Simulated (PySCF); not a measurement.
**From one method to the next for Ra⁺**

Aim: see what other levels and later steps give for Ra⁺.

Method: each script names its method and basis; program: PySCF 2.14.0.

3 further runs of the same task are left out: 1 for a known fault of the program, 2 that didn't finish.

## (1) The atom

Ra⁺: 1 atom, charge 1, spin multiplicity 2.

## (2) Base script

input.py reads:

```python
from pyscf import gto, scf, mp

mol = gto.M(
    atom='Ra 0 0 0',
    basis='jorge-tzp-dkh',
    charge=1,
    spin=1,
    verbose=4,
)
mf = scf.UHF(mol)
mf = mf.sfx2c1e()
mf.kernel()
mp.MP2(mf, frozen=34).kernel()
mf.dip_moment()
print('orbital energies (hartree):', [e[max(0, n-3):n+3].round(4) for e, n in zip(mf.mo_energy, mol.nelec)])
```

Run with:

```console
$ python input.py
```

The log of this run is left out.

It gives: E(SCF) = -24948.022745 Eh, 7 cycles, E(MP2) − E(SCF) = -0.39743 Eh, ⟨S²⟩ = 0.750.

## (3) Pbe (UKS)

Edit 1 changes functional: none (Hartree–Fock) → pbe; SCF type: UHF → UKS; step after the SCF: mp2 → analyze.

input.py reads:

```python
from pyscf import gto, dft

mol = gto.M(
    atom='Ra 0 0 0',
    basis='jorge-tzp-dkh',
    charge=1,
    spin=1,
    verbose=4,
)
mf = dft.UKS(mol, xc='pbe')
mf = mf.sfx2c1e()
mf.kernel()
mf.analyze()
print('orbital energies (hartree):', [e[max(0, n-3):n+3].round(4) for e, n in zip(mf.mo_energy, mol.nelec)])
```

Run with:

```console
$ python input.py
```

The program printed:

```text
PySCF version 2.14.0

[INPUT] verbose = 4
[INPUT] num. atoms = 1
[INPUT] num. electrons = 87
[INPUT] charge = 1
[INPUT] spin (= nelec alpha-beta = 2S) = 1
[INPUT] symmetry False subgroup None
[INPUT] Mole.unit = angstrom
[INPUT] Symbol           X                Y                Z      unit          X                Y                Z       unit  Magmom
[INPUT]  1 Ra     0.000000000000   0.000000000000   0.000000000000 AA    0.000000000000   0.000000000000   0.000000000000 Bohr   0.0

nuclear repulsion = 0
number of shells = 23
number of NR pGTOs = 161
number of NR cGTOs = 67
basis = jorge-tzp-dkh
ecp = {}

******** <class 'pyscf.x2c.sfx2c1e.sfX2C1eUKS'> ********
method = sfX2C1eUKS
initial guess = minao
damping factor = 0
level_shift factor = 0
DIIS = <class 'pyscf.scf.diis.CDIIS'>
diis_start_cycle = 1
diis_space = 8
diis_damp = 0
SCF conv_tol = 1e-09
SCF conv_tol_grad = None
SCF max_cycles = 50
direct_scf = True
direct_scf_tol = 1e-13
number electrons alpha = 44  beta = 43
XC library pyscf.dft.libxc version 7.0.0
    S. Lehtola, C. Steigemann, M. J.T. Oliveira, and M. A.L. Marques.,  SoftwareX 7, 1–5 (2018)
XC functionals = pbe
    J. P. Perdew, K. Burke, and M. Ernzerhof.,  Phys. Rev. Lett. 77, 3865 (1996)
    J. P. Perdew, K. Burke, and M. Ernzerhof.,  Phys. Rev. Lett. 78, 1396 (1997)
    J. P. Perdew, K. Burke, and M. Ernzerhof.,  Phys. Rev. Lett. 77, 3865 (1996)
    J. P. Perdew, K. Burke, and M. Ernzerhof.,  Phys. Rev. Lett. 78, 1396 (1997)
radial grids:
    Treutler-Ahlrichs [JCP 102, 346 (1995); DOI:10.1063/1.469408] (M4) radial grids

becke partition: Becke, JCP 88, 2547 (1988); DOI:10.1063/1.454033
pruning grids: <function nwchem_prune>
grids dens level: 3
symmetrized grids: False
atomic radii adjust function: <function treutler_atomic_radii_adjust>
small_rho_cutoff = 0

******** <class 'pyscf.x2c.sfx2c1e.SpinFreeX2CHelper'> ********
approx = 1e
xuncontract = 1
Set gradient conv threshold to 3.16228e-05
tot grids = 24984
init E= -24940.9433817074
[... the frontier-level lines of each cycle are left out ...]

cycle= 1 E= -24954.5874379562  delta_E= -13.6  |g|= 1.03  |ddm|= 3.27
cycle= 2 E= -24954.6094833588  delta_E= -0.022  |g|= 0.197  |ddm|= 1.84
cycle= 3 E= -24954.6185567501  delta_E= -0.00907  |g|= 0.0839  |ddm|= 1.12
cycle= 4 E= -24954.6209371941  delta_E= -0.00238  |g|= 0.00172  |ddm|= 0.382
cycle= 5 E= -24954.6209385382  delta_E= -1.34e-06  |g|= 1.65e-05  |ddm|= 0.00931
cycle= 6 E= -24954.6209385383  delta_E= -8e-11  |g|= 6.45e-07  |ddm|= 8.79e-05
Extra cycle  E= -24954.6209385383  delta_E= -2.18e-11  |g|= 9.5e-08  |ddm|= 4.7e-06
converged SCF energy = -24954.6209385383  <S^2> = 0.7501486  2S+1 = 2.0001486
**** SCF Summaries ****
Total Energy =                      -24954.620938538319024
Nuclear Repulsion Energy =               0.000000000000000
One-electron Energy =               -33843.287289208259608
Two-electron Energy =                 8888.666350669940584
Two-electron Coulomb Energy =         9332.850492643990947
DFT Exchange-Correlation Energy =     -444.184141974049737
**** MO energy ****
                             alpha | beta                alpha | beta
MO #1   energy= -3817.82032162334  | -3817.8201887635   occ= 1 | 1
MO #2   energy= -701.207510669179  | -701.207447539016  occ= 1 | 1
MO #3   energy= -597.763587991049  | -597.763542216063  occ= 1 | 1
MO #4   energy= -597.763587991041  | -597.763542216056  occ= 1 | 1
MO #5   energy= -597.763587991028  | -597.763542216043  occ= 1 | 1
MO #6   energy= -174.800115772232  | -174.800047735395  occ= 1 | 1
MO #7   energy= -145.574680073556  | -145.574618790495  occ= 1 | 1
MO #8   energy= -145.57468007353   | -145.574618790469  occ= 1 | 1
MO #9   energy= -145.574680073513  | -145.574618790452  occ= 1 | 1
MO #10  energy= -116.424820304198  | -116.424758518886  occ= 1 | 1
MO #11  energy= -116.424820304194  | -116.424758518882  occ= 1 | 1
MO #12  energy= -116.424820304187  | -116.424758518875  occ= 1 | 1
MO #13  energy= -116.424820304186  | -116.424758518874  occ= 1 | 1
MO #14  energy= -116.424820304183  | -116.424758518871  occ= 1 | 1
MO #15  energy= -43.3211511750305  | -43.3210364754141  occ= 1 | 1
MO #16  energy= -33.5802171275667  | -33.5800887398278  occ= 1 | 1
MO #17  energy= -33.5802171271648  | -33.5800887394257  occ= 1 | 1
MO #18  energy= -33.5802171268959  | -33.580088739157   occ= 1 | 1
MO #19  energy= -21.5155641665404  | -21.5154146502629  occ= 1 | 1
MO #20  energy= -21.515564166507   | -21.5154146502294  occ= 1 | 1
MO #21  energy= -21.5155641665022  | -21.5154146502244  occ= 1 | 1
MO #22  energy= -21.5155641664874  | -21.5154146502093  occ= 1 | 1
MO #23  energy= -21.5155641663996  | -21.5154146501223  occ= 1 | 1
MO #24  energy= -10.9202643682412  | -10.9201064875715  occ= 1 | 1
MO #25  energy= -10.920264368231   | -10.9201064875619  occ= 1 | 1
MO #26  energy= -10.9202643682244  | -10.9201064875561  occ= 1 | 1
MO #27  energy= -10.9202643682165  | -10.9201064875477  occ= 1 | 1
MO #28  energy= -10.920264368216   | -10.9201064875474  occ= 1 | 1
MO #29  energy= -10.9202643682085  | -10.9201064875392  occ= 1 | 1
MO #30  energy= -10.9202643681814  | -10.920106487512   occ= 1 | 1
MO #31  energy= -9.10869650292262  | -9.10836396638176  occ= 1 | 1
MO #32  energy= -6.29889298472622  | -6.2984607130283   occ= 1 | 1
MO #33  energy= -6.29889298469021  | -6.29846071299111  occ= 1 | 1
MO #34  energy= -6.29889298464607  | -6.29846071294794  occ= 1 | 1
MO #35  energy= -2.58546666852115  | -2.58456831727408  occ= 1 | 1
MO #36  energy= -2.58546666847974  | -2.58456831723225  occ= 1 | 1
MO #37  energy= -2.58546666847827  | -2.58456831723028  occ= 1 | 1
MO #38  energy= -2.58546666845805  | -2.58456831721097  occ= 1 | 1
MO #39  energy= -2.58546666844829  | -2.58456831720093  occ= 1 | 1
MO #40  energy= -1.45916078364336  | -1.45668036015947  occ= 1 | 1
MO #41  energy= -0.838980661660442 | -0.833763511403324 occ= 1 | 1
MO #42  energy= -0.838980661645097 | -0.833763511389074 occ= 1 | 1
MO #43  energy= -0.83898066163717  | -0.833763511380547 occ= 1 | 1
MO #44  energy= -0.287121658508418 | -0.258210135182935 occ= 1 | 0
MO #45  energy= -0.202846375613324 | -0.185071026878031 occ= 0 | 0
MO #46  energy= -0.202846375606745 | -0.185071026870232 occ= 0 | 0
MO #47  energy= -0.202846375602122 | -0.185071026868396 occ= 0 | 0
MO #48  energy= -0.202846375597579 | -0.185071026863396 occ= 0 | 0
MO #49  energy= -0.202846375590544 | -0.185071026855204 occ= 0 | 0
MO #50  energy= -0.0974434708665299 | -0.0692543831724208 occ= 0 | 0
MO #51  energy= 0.144261670978152  | 0.159532557195393  occ= 0 | 0
MO #52  energy= 0.144261670981937  | 0.159532557200431  occ= 0 | 0
MO #53  energy= 0.144261670999206  | 0.159532557217511  occ= 0 | 0
MO #54  energy= 0.324759417144862  | 0.340447453223345  occ= 0 | 0
MO #55  energy= 0.324759417151042  | 0.340447453227707  occ= 0 | 0
MO #56  energy= 0.324759417154977  | 0.340447453229998  occ= 0 | 0
MO #57  energy= 0.324759417159366  | 0.340447453236961  occ= 0 | 0
MO #58  energy= 0.324759417178587  | 0.340447453253712  occ= 0 | 0
MO #59  energy= 0.435811076255073  | 0.45178096605807   occ= 0 | 0
MO #60  energy= 0.796698282355215  | 0.798182307811901  occ= 0 | 0
MO #61  energy= 0.796698282391982  | 0.798182307848791  occ= 0 | 0
MO #62  energy= 0.7966982824063    | 0.798182307863178  occ= 0 | 0
MO #63  energy= 0.796698282407718  | 0.798182307864729  occ= 0 | 0
MO #64  energy= 0.796698282411413  | 0.798182307869637  occ= 0 | 0
MO #65  energy= 0.796698282418923  | 0.798182307876583  occ= 0 | 0
MO #66  energy= 0.796698282427431  | 0.79818230788408   occ= 0 | 0
MO #67  energy= 4109.28690069995   | 4109.2871402009    occ= 0 | 0

To work with the spin densities directly, `use mulliken_meta_spin()` only printing them here.

 ** Mulliken spin pop alpha/beta on meta-lowdin orthogonal AOs **
 ** Mulliken Spin Density (per AO)  **
spin_pop of  0 Ra 1s       -0.00000
spin_pop of  0 Ra 2s        0.00000
spin_pop of  0 Ra 3s        0.00000
spin_pop of  0 Ra 4s        0.00000
spin_pop of  0 Ra 5s        0.00000
spin_pop of  0 Ra 6s        0.00035
spin_pop of  0 Ra 7s        0.96940
spin_pop of  0 Ra 8s        0.02600
spin_pop of  0 Ra 9s        0.00022
spin_pop of  0 Ra 10s        0.00403
spin_pop of  0 Ra 2px      -0.00000
spin_pop of  0 Ra 2py      -0.00000
spin_pop of  0 Ra 2pz      -0.00000
spin_pop of  0 Ra 3px      -0.00000
spin_pop of  0 Ra 3py      -0.00000
spin_pop of  0 Ra 3pz      -0.00000
spin_pop of  0 Ra 4px       0.00000
spin_pop of  0 Ra 4py       0.00000
spin_pop of  0 Ra 4pz       0.00000
spin_pop of  0 Ra 5px      -0.00000
spin_pop of  0 Ra 5py      -0.00000
spin_pop of  0 Ra 5pz      -0.00000
spin_pop of  0 Ra 6px       0.00042
spin_pop of  0 Ra 6py       0.00042
spin_pop of  0 Ra 6pz       0.00042
spin_pop of  0 Ra 7px      -0.00042
spin_pop of  0 Ra 7py      -0.00042
spin_pop of  0 Ra 7pz      -0.00042
spin_pop of  0 Ra 3dxy     -0.00000
spin_pop of  0 Ra 3dyz     -0.00000
spin_pop of  0 Ra 3dz^2    -0.00000
spin_pop of  0 Ra 3dxz     -0.00000
spin_pop of  0 Ra 3dx2-y2   -0.00000
spin_pop of  0 Ra 4dxy     -0.00000
spin_pop of  0 Ra 4dyz     -0.00000
spin_pop of  0 Ra 4dz^2    -0.00000
spin_pop of  0 Ra 4dxz     -0.00000
spin_pop of  0 Ra 4dx2-y2   -0.00000
spin_pop of  0 Ra 5dxy     -0.00002
spin_pop of  0 Ra 5dyz     -0.00002
spin_pop of  0 Ra 5dz^2    -0.00002
spin_pop of  0 Ra 5dxz     -0.00002
spin_pop of  0 Ra 5dx2-y2   -0.00002
spin_pop of  0 Ra 6dxy      0.00001
spin_pop of  0 Ra 6dyz      0.00001
spin_pop of  0 Ra 6dz^2     0.00001
spin_pop of  0 Ra 6dxz      0.00001
spin_pop of  0 Ra 6dx2-y2    0.00001
spin_pop of  0 Ra 7dxy      0.00001
spin_pop of  0 Ra 7dyz      0.00001
spin_pop of  0 Ra 7dz^2     0.00001
spin_pop of  0 Ra 7dxz      0.00001
spin_pop of  0 Ra 7dx2-y2    0.00001
spin_pop of  0 Ra 4f-3      0.00000
spin_pop of  0 Ra 4f-2      0.00000
spin_pop of  0 Ra 4f-1      0.00000
spin_pop of  0 Ra 4f+0      0.00000
spin_pop of  0 Ra 4f+1      0.00000
spin_pop of  0 Ra 4f+2      0.00000
spin_pop of  0 Ra 4f+3      0.00000
spin_pop of  0 Ra 5f-3     -0.00000
spin_pop of  0 Ra 5f-2     -0.00000
spin_pop of  0 Ra 5f-1     -0.00000
spin_pop of  0 Ra 5f+0     -0.00000
spin_pop of  0 Ra 5f+1     -0.00000
spin_pop of  0 Ra 5f+2     -0.00000
spin_pop of  0 Ra 5f+3     -0.00000
 ** Mulliken Spin Density (per atom)  **
spin density of  0 Ra =      1.00000
 ** Mulliken pop alpha/beta on meta-lowdin orthogonal AOs **
 ** Mulliken pop       alpha | beta **
pop of  0 Ra 1s        1.00000 | 1.00000
pop of  0 Ra 2s        0.99980 | 0.99980
pop of  0 Ra 3s        0.99985 | 0.99985
pop of  0 Ra 4s        0.99985 | 0.99985
pop of  0 Ra 5s        0.99985 | 0.99985
pop of  0 Ra 6s        0.99921 | 0.99887
pop of  0 Ra 7s        0.96962 | 0.00022
pop of  0 Ra 8s        0.02658 | 0.00058
pop of  0 Ra 9s        0.00065 | 0.00043
pop of  0 Ra 10s        0.00459 | 0.00055
pop of  0 Ra 2px       1.00000 | 1.00000
pop of  0 Ra 2py       1.00000 | 1.00000
pop of  0 Ra 2pz       1.00000 | 1.00000
pop of  0 Ra 3px       1.00000 | 1.00000
pop of  0 Ra 3py       1.00000 | 1.00000
pop of  0 Ra 3pz       1.00000 | 1.00000
pop of  0 Ra 4px       1.00000 | 1.00000
pop of  0 Ra 4py       1.00000 | 1.00000
pop of  0 Ra 4pz       1.00000 | 1.00000
pop of  0 Ra 5px       0.99995 | 0.99995
pop of  0 Ra 5py       0.99995 | 0.99995
pop of  0 Ra 5pz       0.99995 | 0.99995
pop of  0 Ra 6px       0.99931 | 0.99889
pop of  0 Ra 6py       0.99931 | 0.99889
pop of  0 Ra 6pz       0.99931 | 0.99889
pop of  0 Ra 7px       0.00074 | 0.00116
pop of  0 Ra 7py       0.00074 | 0.00116
pop of  0 Ra 7pz       0.00074 | 0.00116
pop of  0 Ra 3dxy      1.00000 | 1.00000
pop of  0 Ra 3dyz      1.00000 | 1.00000
pop of  0 Ra 3dz^2     1.00000 | 1.00000
pop of  0 Ra 3dxz      1.00000 | 1.00000
pop of  0 Ra 3dx2-y2    1.00000 | 1.00000
pop of  0 Ra 4dxy      0.99994 | 0.99994
pop of  0 Ra 4dyz      0.99994 | 0.99994
pop of  0 Ra 4dz^2     0.99994 | 0.99994
pop of  0 Ra 4dxz      0.99994 | 0.99994
pop of  0 Ra 4dx2-y2    0.99994 | 0.99994
pop of  0 Ra 5dxy      0.99906 | 0.99907
pop of  0 Ra 5dyz      0.99906 | 0.99907
pop of  0 Ra 5dz^2     0.99906 | 0.99907
pop of  0 Ra 5dxz      0.99906 | 0.99907
pop of  0 Ra 5dx2-y2    0.99906 | 0.99907
pop of  0 Ra 6dxy      0.00017 | 0.00016
pop of  0 Ra 6dyz      0.00017 | 0.00016
pop of  0 Ra 6dz^2     0.00017 | 0.00016
pop of  0 Ra 6dxz      0.00017 | 0.00016
pop of  0 Ra 6dx2-y2    0.00017 | 0.00016
pop of  0 Ra 7dxy      0.00083 | 0.00082
pop of  0 Ra 7dyz      0.00083 | 0.00082
pop of  0 Ra 7dz^2     0.00083 | 0.00082
pop of  0 Ra 7dxz      0.00083 | 0.00082
pop of  0 Ra 7dx2-y2    0.00083 | 0.00082
pop of  0 Ra 4f-3      0.99991 | 0.99991
pop of  0 Ra 4f-2      0.99991 | 0.99991
pop of  0 Ra 4f-1      0.99991 | 0.99991
pop of  0 Ra 4f+0      0.99991 | 0.99991
pop of  0 Ra 4f+1      0.99991 | 0.99991
pop of  0 Ra 4f+2      0.99991 | 0.99991
pop of  0 Ra 4f+3      0.99991 | 0.99991
pop of  0 Ra 5f-3      0.00009 | 0.00009
pop of  0 Ra 5f-2      0.00009 | 0.00009
pop of  0 Ra 5f-1      0.00009 | 0.00009
pop of  0 Ra 5f+0      0.00009 | 0.00009
pop of  0 Ra 5f+1      0.00009 | 0.00009
pop of  0 Ra 5f+2      0.00009 | 0.00009
pop of  0 Ra 5f+3      0.00009 | 0.00009
In total            44.00000 | 43.00000
 ** Mulliken atomic charges   ( Nelec_alpha | Nelec_beta ) **
charge of  0Ra =      1.00000  (    44.00000     43.00000 )
Dipole moment(X, Y, Z, Debye): -0.00000,  0.00000, -0.00000
orbital energies (hartree): [array([-0.839 , -0.839 , -0.2871, -0.2028, -0.2028, -0.2028]), array([-0.8338, -0.8338, -0.8338, -0.2582, -0.1851, -0.1851])]
```

Wall time 4 s (1 thread, shared host).

This run: E(SCF) = -24954.620939 Eh, 6 cycles, ⟨S²⟩ = 0.750.

(Continued in part 2 of 4.)
